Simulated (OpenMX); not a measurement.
FeB2:

```
Fe B
1.0
     3.04500    0.00000    0.00000
    -1.52250    2.63705    0.00000
     0.00000    0.00000    3.03500
Fe B
1 2
Direct
  0.00000 0.00000 0.00000
  0.66667 0.33333 0.50000
  0.33333 0.66667 0.50000
```

```yaml
Program: OpenMX 3.8.5
Task: single point
Functional: PBE
Potentials_or_basis: OpenMX 2013 PBE set, Fe6.0H-s3p2d2, B7.0-s2p2d1, grid cutoff 500 Ry
k_mesh: 11 × 11 × 9
Occupations: fermi-dirac, width 0.05 eV
Spin: collinear spin, ferromagnetic start
Starting_moments: "[3.0, 0.0, 0.0] μB"
```

On this cell: pressure -11.0 GPa; largest force 0.016 eV/Å; net moment 2.39 μB per cell; site moments Fe +2.39; B -0.00 μB; band gap on the k mesh none (metal or under the smearing width).

The same run follows on a disturbed copy (atoms moved at random, drawn with an rms of 0.05 Å):

```
Fe B
1.0
     3.04500    0.00000    0.00000
    -1.52250    2.63705    0.00000
     0.00000    0.00000    3.03500
Fe B
1 2
Cartesian
  0.0208 0.0212 -0.0108
  1.4857 0.8543 1.5253
  -0.0142 1.7940 1.5422
```

Question: What changes?

Answer: The energy (extrapolated to zero smearing) moves by +9.5 meV/atom; pressure -10.6 GPa; largest force 0.689 eV/Å; net moment 2.33 μB per cell; site moments Fe +2.36; B -0.01 μB; band gap on the k mesh none (metal or under the smearing width).

Forces on the atoms (eV/Å):
```
Fe  -0.204 -0.106  0.229
B    0.223  0.652 -0.023
B   -0.051 -0.582 -0.183
```

The forces don't sum to zero, so they hold noise of the program's grid.

Caveats: the basis of atomic orbitals isn't converged, which shifts pressures, moduli and gaps; a cell with one magnetic atom can't hold antiferromagnetic order, which such compounds often take.

Time and hardware: of two timed runs behind this (PBE single point; inputs of 3 atoms), the shorter took 9.7 min of wall time and the longer 10 min, on one thread of Arm Neoverse V1. Launch command: `openmx FeB2.dat -nt 1 > FeB2.std`. The hosts were shared, so the times are rough.
